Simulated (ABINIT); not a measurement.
# CdHgSe2 (R3m) in ABINIT: single point with LDA

Aim: the single point of CdHgSe2 with LDA.

Program: ABINIT 10.8.3 (patched build). These are calculated values, not measurements. Logs are shortened: lines on timing, memory, paths and dates and some standing lists are left out, and cuts for length are marked. The log counts tension as positive stress, the text compression.

### Step 1. The crystal as given

The structure is trigonal, space group R3m (No. 160). The conventional cell has a = 4.363 Å, b = 4.363 Å, c = 21.350 Å, α = 90.00°, β = 90.00°, γ = 120.00°. Hg (site symmetry 3m) has 4 Se at 2.68 Å as nearest neighbours. Cd (site symmetry 3m) has 4 Se at 2.66 Å as nearest neighbours. Se (site symmetry 3m) is surrounded by 1 Cd at 2.66 Å and 3 Hg at 2.68 Å. Around Se (site symmetry 3m) lie 3 Cd at 2.66 Å and 1 Hg at 2.68 Å.

The cell comes from a database or a generator and needn't be the stable form of this composition.

### Step 2. Single point, LDA

The input, run.abi:

```
pp_dirpath "./"
pseudos "Hg.hgh, Cd.hgh, Se.hgh"

acell 3*1.0
rprim
     4.1220619990     2.3798736048    13.4484847903
    -4.1220619990     2.3798736048    13.4484847903
     0.0000000000    -4.7597472094    13.4484847903
ntypat 3
znucl 80 48 34
natom 4
typat 1 2 3 3
xred
     0.0001402700     0.0001402700     0.0001402700
     0.4996678000     0.4996678000     0.4996678000
     0.6243968300     0.6243968300     0.6243968300
     0.1257951000     0.1257951000     0.1257951000

ecut 734.707429 eV

kptopt 1
ngkpt 5 5 5
nshiftk 1
shiftk 0.0 0.0 0.0

ixc 7

nband 12
occopt 3
tsmear 0.05 eV

nstep 100
tolvrs 1.0e-10

iomode 3
prtwf 0
prtden 0
prteig 0
prtebands 0
enunit 1
```

Potentials or basis: HGH LDA.

Command:

```bash
$ abinit run.abi > log 2>&1
```

run.abo:

```text
.Version 10.8.3 of ABINIT
 Symmetries : space group R3 m (#160); Bravais hR (rhombohedral)
================================================================================
 Values of the parameters that define the memory need of the present run
     intxc =       0    ionmov =       0      iscf =       7    lmnmax =       6
     lnmax =       6     mgfft =      72  mpssoang =       3    mqgrid =    3001
     natom =       4  nloc_mem =       1    nspden =       1   nspinor =       1
    nsppol =       1      nsym =       6    n1xccc =       0    ntypat =       3
    occopt =       3   xclevel =       1
       mpw =        5338          nfft =      373248          nkpt =          19
================================================================================
================================================================================

--------------------------------------------------------------------------------
------------- Echo of variables that govern the present computation ------------
--------------------------------------------------------------------------------
 -outvars: echo values of preprocessed input variables --------
            acell      1.0000000000E+00  1.0000000000E+00  1.0000000000E+00 Bohr
              amu      2.00590000E+02  1.12411000E+02  7.89600000E+01
             ecut      2.70000000E+01 Hartree
           enunit           1
              ixc           7
         kptrlatt        5    0    0      0    5    0      0    0    5
          kptrlen      4.12206200E+01
            natom           4
            nband          12
            ngfft          72      72      72
             nkpt          19
            nstep         100
             nsym           6
           ntypat           3
           occopt           3
           prtden           0
        prtebands           0
           prteig           0
            prtwf           0
            rprim      4.1220619990E+00  2.3798736048E+00  1.3448484790E+01
                      -4.1220619990E+00  2.3798736048E+00  1.3448484790E+01
                       0.0000000000E+00 -4.7597472094E+00  1.3448484790E+01
          spgroup         160
           tolvrs      1.00000000E-10
           tsmear      1.83746611E-03 Hartree
            typat      1  2  3  3
           xangst      8.3007902285E-20  1.4845524595E-14  2.9947497719E-03
                       9.4733676115E-17  5.2882558399E-11  1.0667855066E+01
                      -6.7402730588E-17  6.6083415669E-11  1.3330806760E+01
                      -8.9713990607E-17  1.3313522572E-11  2.6857121768E+00
            xcart      1.5686220160E-19  2.8053975680E-14  5.6592568846E-03
                       1.7902070276E-16  9.9933552211E-11  2.0159324426E+01
                      -1.2737270095E-16  1.2487955708E-10  2.5191573814E+01
                      -1.6953487191E-16  2.5158911432E-11  5.0752604671E+00
             xred      1.4027000000E-04  1.4027000000E-04  1.4027000000E-04
                       4.9966780000E-01  4.9966780000E-01  4.9966780000E-01
                       6.2439683000E-01  6.2439683000E-01  6.2439683000E-01
                       1.2579510000E-01  1.2579510000E-01  1.2579510000E-01
            znucl       80.00000   48.00000   34.00000

================================================================================

 chkinp: Checking input parameters for consistency.

================================================================================
== DATASET  1 ==================================================================

--- !DatasetInfo
iteration_state: {dtset: 1, }
dimensions: {natom: 4, nkpt: 19, mband: 12, nsppol: 1, nspinor: 1, nspden: 1, mpw: 5338, }
cutoff_energies: {ecut:  27.0, pawecutdg:  -1.0, }
electrons: {nelect:   1.60000000E+01, charge:   0.00000000E+00, occopt:   3.00000000E+00, tsmear:   1.83746611E-03, }
meta: {optdriver: 0, ionmov: 0, optcell: 0, iscf: 7, paral_kgb: 0, }
...

 Exchange-correlation functional for the present dataset will be:
  LDA: Perdew-Wang 92 LSD fit to Ceperley-Alder data - ixc=7
  J.P.Perdew and Y.Wang, PRB 45, 13244 (1992)

 Real(R)+Recip(G) space primitive vectors, cartesian coordinates (Bohr,Bohr^-1):
 R(1)=  4.1220620  2.3798736 13.4484848  G(1)=  0.1212985  0.0700317  0.0247859
 R(2)= -4.1220620  2.3798736 13.4484848  G(2)= -0.1212985  0.0700317  0.0247859
 R(3)=  0.0000000 -4.7597472 13.4484848  G(3)=  0.0000000 -0.1400635  0.0247859
 Unit cell volume ucvol=  7.9157673E+02 bohr^3
 Angles (23,13,12)=  3.35895354E+01  3.35895354E+01  3.35895354E+01 degrees

 getcut: wavevector=  0.0000  0.0000  0.0000  ngfft=  72  72  72
         ecut(hartree)=     27.000   => boxcut(ratio)=   2.15767

--- Pseudopotential description ------------------------------------------------
- pspini: atom type   1  psp file is ./Hg.hgh
    3    1    2    0      2001   0.00000      pspcod,pspxc,lmax,lloc,mmax,r2well

 pspatm : COMMENT -
  the projectors are not normalized,
  so that the KB energies are not consistent with
  definition in PRB44, 8503 (1991).
  However, this does not influence the results obtained hereafter.

- pspini: atom type   2  psp file is ./Cd.hgh
    3    1    2    0      2001   0.00000      pspcod,pspxc,lmax,lloc,mmax,r2well

 pspatm : COMMENT -
  the projectors are not normalized,
  so that the KB energies are not consistent with
  definition in PRB44, 8503 (1991).
  However, this does not influence the results obtained hereafter.

- pspini: atom type   3  psp file is ./Se.hgh
    3    1    2    0      2001   0.00000      pspcod,pspxc,lmax,lloc,mmax,r2well

 pspatm : COMMENT -
  the projectors are not normalized,
  so that the KB energies are not consistent with
  definition in PRB44, 8503 (1991).
  However, this does not influence the results obtained hereafter.

   1.46376068E+02                                ecore*ucvol(ha*bohr**3)
--------------------------------------------------------------------------------

================================================================================

--- !BeginCycle
iteration_state: {dtset: 1, }
solver: {iscf: 7, nstep: 100, nline: 4, wfoptalg: 0, }
tolerances: {tolvrs: 1.00E-10, }
...

     iter   Etot(hartree)      deltaE(h)  residm     vres2
 ETOT  1  -21.284585085195    -2.128E+01 1.410E-02 3.858E+02
 ETOT  2  -21.302278921011    -1.769E-02 2.115E-03 5.247E+01
 ETOT  3  -21.303129056254    -8.501E-04 1.609E-04 3.978E+00
 ETOT  4  -21.303196051334    -6.700E-05 2.606E-04 9.586E-01
 ETOT  5  -21.303210439880    -1.439E-05 4.809E-05 5.963E-02
 ETOT  6  -21.303210777290    -3.374E-07 1.382E-04 2.288E-02
 ETOT  7  -21.303210971184    -1.939E-07 5.107E-05 2.568E-03
 ETOT  8  -21.303210993703    -2.252E-08 1.371E-04 7.285E-05
 ETOT  9  -21.303210994524    -8.208E-10 5.117E-05 8.973E-06
 ETOT 10  -21.303210994617    -9.248E-11 1.223E-04 8.496E-07
 ETOT 11  -21.303210994625    -8.779E-12 3.433E-05 1.122E-08
 ETOT 12  -21.303210994627    -1.609E-12 7.666E-05 4.336E-10
 ETOT 13  -21.303210994626     8.988E-13 1.751E-05 4.762E-12

 At SCF step   13       vres2   =  4.76E-12 < tolvrs=  1.00E-10 =>converged.

 Cartesian components of stress tensor (hartree/bohr^3)
  sigma(1 1)=  4.85057947E-04  sigma(3 2)= -3.56237948E-15
  sigma(2 2)=  4.85057947E-04  sigma(3 1)=  0.00000000E+00
  sigma(3 3)=  4.88285658E-04  sigma(2 1)=  0.00000000E+00

--- !ResultsGS
iteration_state: {dtset: 1, }
comment   : Summary of ground state results
lattice_vectors:
- [  4.1220620,   2.3798736,  13.4484848, ]
- [ -4.1220620,   2.3798736,  13.4484848, ]
- [  0.0000000,  -4.7597472,  13.4484848, ]
lattice_lengths: [  14.26594,   14.26594,   14.26594, ]
lattice_angles: [ 33.590,  33.590,  33.590, ] # degrees, (23, 13, 12)
lattice_volume:   7.9157673E+02
convergence: {deltae:  8.988E-13, res2:  4.762E-12, residm:  1.751E-05, diffor: null, }
etotal    :  -2.13032110E+01
entropy   :   0.00000000E+00
fermie    :   3.00478362E-02
cartesian_stress_tensor: # hartree/bohr^3
- [  4.85057947E-04,   0.00000000E+00,   0.00000000E+00, ]
- [  0.00000000E+00,   4.85057947E-04,  -3.56237948E-15, ]
- [  0.00000000E+00,  -3.56237948E-15,   4.88285658E-04, ]
pressure_GPa:  -1.4303E+01
xred      :
- [  1.4027E-04,   1.4027E-04,   1.4027E-04, Hg]
- [  4.9967E-01,   4.9967E-01,   4.9967E-01, Cd]
- [  6.2440E-01,   6.2440E-01,   6.2440E-01, Se]
- [  1.2580E-01,   1.2580E-01,   1.2580E-01, Se]
cartesian_forces: # hartree/bohr
- [  1.83075939E-19,  -1.93554826E-20,   7.76760555E-04, ]
- [ -3.18110662E-20,   2.34440189E-19,  -8.07955311E-04, ]
- [  2.71324272E-19,   9.87340392E-19,   1.34030592E-02, ]
- [ -4.22589145E-19,  -1.20242510E-18,  -1.33718645E-02, ]
force_length_stats: {min:   7.76760555E-04, max:   1.34030592E-02, mean:   7.08990989E-03, }
...

 Integrated electronic density in atomic spheres:
 ------------------------------------------------
 Atom  Sphere_radius  Integrated_density
    1        2.00000          0.40970511
    2        2.00000          0.35551130
    3        2.00000          3.19574753
    4        2.00000          3.22261730
================================================================================

 ----iterations are completed or convergence reached----

 Mean square residual over all n,k,spin=   78.240E-09; max=  17.513E-06
 reduced coordinates (array xred) for    4 atoms
       0.000140270000      0.000140270000      0.000140270000
       0.499667800000      0.499667800000      0.499667800000
       0.624396830000      0.624396830000      0.624396830000
       0.125795100000      0.125795100000      0.125795100000
 rms dE/dt=  1.2753E-01; max dE/dt=  1.7983E-01; dE/dt below (all hartree)
    1      -0.010446057931     -0.010446057931     -0.010446057931
    2       0.010865969296      0.010865969296      0.010865969296
    3      -0.180250643613     -0.180250643613     -0.180250643613
    4       0.179831510574      0.179831510574      0.179831510574

 cartesian coordinates (angstrom) at end:
    1      0.00000000000000     0.00000000000001     0.00299474977195
    2      0.00000000000000     0.00000000005288    10.66785506594184
    3     -0.00000000000000     0.00000000006608    13.33080676015850
    4     -0.00000000000000     0.00000000001331     2.68571217678157

 cartesian forces (hartree/bohr) at end:
    1      0.00000000000000    -0.00000000000000     0.00077676055521
    2     -0.00000000000000     0.00000000000000    -0.00080795531125
    3      0.00000000000000     0.00000000000000     0.01340305922973
    4     -0.00000000000000    -0.00000000000000    -0.01337186447370
 frms,max,avg= 5.4749803E-03 1.3403059E-02   0.000E+00  0.000E+00 -1.447E-08 h/b

 cartesian forces (eV/Angstrom) at end:
    1      0.00000000000000    -0.00000000000000     0.03994263371006
    2     -0.00000000000000     0.00000000000000    -0.04154673256093
    3      0.00000000000000     0.00000000000000     0.68921301656791
    4     -0.00000000000000    -0.00000000000000    -0.68760891771705
 frms,max,avg= 2.8153480E-01 6.8921302E-01   0.000E+00  0.000E+00 -7.440E-07 e/A
 length scales=  1.000000000000  1.000000000000  1.000000000000 bohr
              =  0.529177210544  0.529177210544  0.529177210544 angstroms
 Fermi (or HOMO) energy (eV) =   0.81764   Average Vxc (eV)=  -7.52578
 Eigenvalues (   eV  ) for nkpt=  19  k points:
 kpt#   1, nband= 12, wtk=  0.00800, kpt=  0.0000  0.0000  0.0000 (reduced coord)
 -11.54974  -10.91985   -3.63694   -0.00490   -0.00490    0.62350    0.62350    0.62868
   0.93544    2.95098    6.88651    6.88736
 prteigrs : prtvol=0 or 1, do not print more k-points.

--- !EnergyTerms
iteration_state     : {dtset: 1, }
comment             : Components of total free energy in Hartree
kinetic             :  7.26842299934220E+00
hartree             :  3.37721974460073E+00
xc                  : -4.93014484697144E+00
Ewald energy        : -1.73860807559673E+01
psp_core            :  1.84917092881885E-01
local_psp           : -1.18464212957399E+01
non_local_psp       :  2.02889851294903E+00
internal            : -2.13031885489048E+01
'-kT*entropy'       : -2.24457214186643E-05
total_energy        : -2.13032109946262E+01
total_energy_eV     : -5.79689902654402E+02
band_energy         : -2.22893610554805E+00
...

 Cartesian components of stress tensor (hartree/bohr^3)
  sigma(1 1)=  4.85057947E-04  sigma(3 2)= -3.56237948E-15
  sigma(2 2)=  4.85057947E-04  sigma(3 1)=  0.00000000E+00
  sigma(3 3)=  4.88285658E-04  sigma(2 1)=  0.00000000E+00

-Cartesian components of stress tensor (GPa)         [Pressure= -1.4303E+01 GPa]
- sigma(1 1)=  1.42708975E+01  sigma(3 2)= -1.04808823E-10
- sigma(2 2)=  1.42708975E+01  sigma(3 1)=  0.00000000E+00
- sigma(3 3)=  1.43658600E+01  sigma(2 1)=  0.00000000E+00

== END DATASET(S) ==============================================================
================================================================================

 -outvars: echo values of variables after computation  --------
            acell      1.0000000000E+00  1.0000000000E+00  1.0000000000E+00 Bohr
           etotal     -2.1303210995E+01
            fcart      1.8307593852E-19 -1.9355482592E-20  7.7676055521E-04
                      -3.1811066229E-20  2.3444018934E-19 -8.0795531125E-04
                       2.7132427245E-19  9.8734039217E-19  1.3403059230E-02
                      -4.2258914474E-19 -1.2024250989E-18 -1.3371864474E-02
            rprim      4.1220619990E+00  2.3798736048E+00  1.3448484790E+01
                      -4.1220619990E+00  2.3798736048E+00  1.3448484790E+01
                       0.0000000000E+00 -4.7597472094E+00  1.3448484790E+01
           strten      4.8505794707E-04  4.8505794707E-04  4.8828565794E-04
                      -3.5623794800E-15  0.0000000000E+00  0.0000000000E+00
           xangst      8.3007902285E-20  1.4845524595E-14  2.9947497719E-03
                       9.4733676115E-17  5.2882558399E-11  1.0667855066E+01
                      -6.7402730588E-17  6.6083415669E-11  1.3330806760E+01
                      -8.9713990607E-17  1.3313522572E-11  2.6857121768E+00
             xred      1.4027000000E-04  1.4027000000E-04  1.4027000000E-04
                       4.9966780000E-01  4.9966780000E-01  4.9966780000E-01
                       6.2439683000E-01  6.2439683000E-01  6.2439683000E-01
                       1.2579510000E-01  1.2579510000E-01  1.2579510000E-01
 Calculation completed.
```

Wall time 78 s (1 thread of Intel Xeon 6975P-C (Granite Rapids), shared host); peak memory 0.16 GiB.

What came out:

```
Free energy                                           : -579.6899 eV
Pressure                                              : -14.3 GPa
Largest force                                         : 0.689 eV/Å
Band gap on the k mesh                                : 0.31 eV, direct
Valence electrons inside the program's atomic spheres : Hg 0.41; Cd 0.36; Se 3.20, 3.22
```

Forces on the atoms (eV/Å):
```
Hg   0.000  0.000  0.040
Cd   0.000  0.000 -0.042
Se   0.000  0.000  0.689
Se   0.000  0.000 -0.688
```

Stress tensor (GPa, compression positive):
```
-14.27   0.00   0.00
  0.00 -14.27   0.00
  0.00   0.00 -14.37
```

Caveat: spin-orbit coupling is left out, which moves the levels of the heavy elements; HGH potentials are hard and often keep d shells in the core, so these values are rough. As with any semilocal functional, this LDA gap is likely too small.
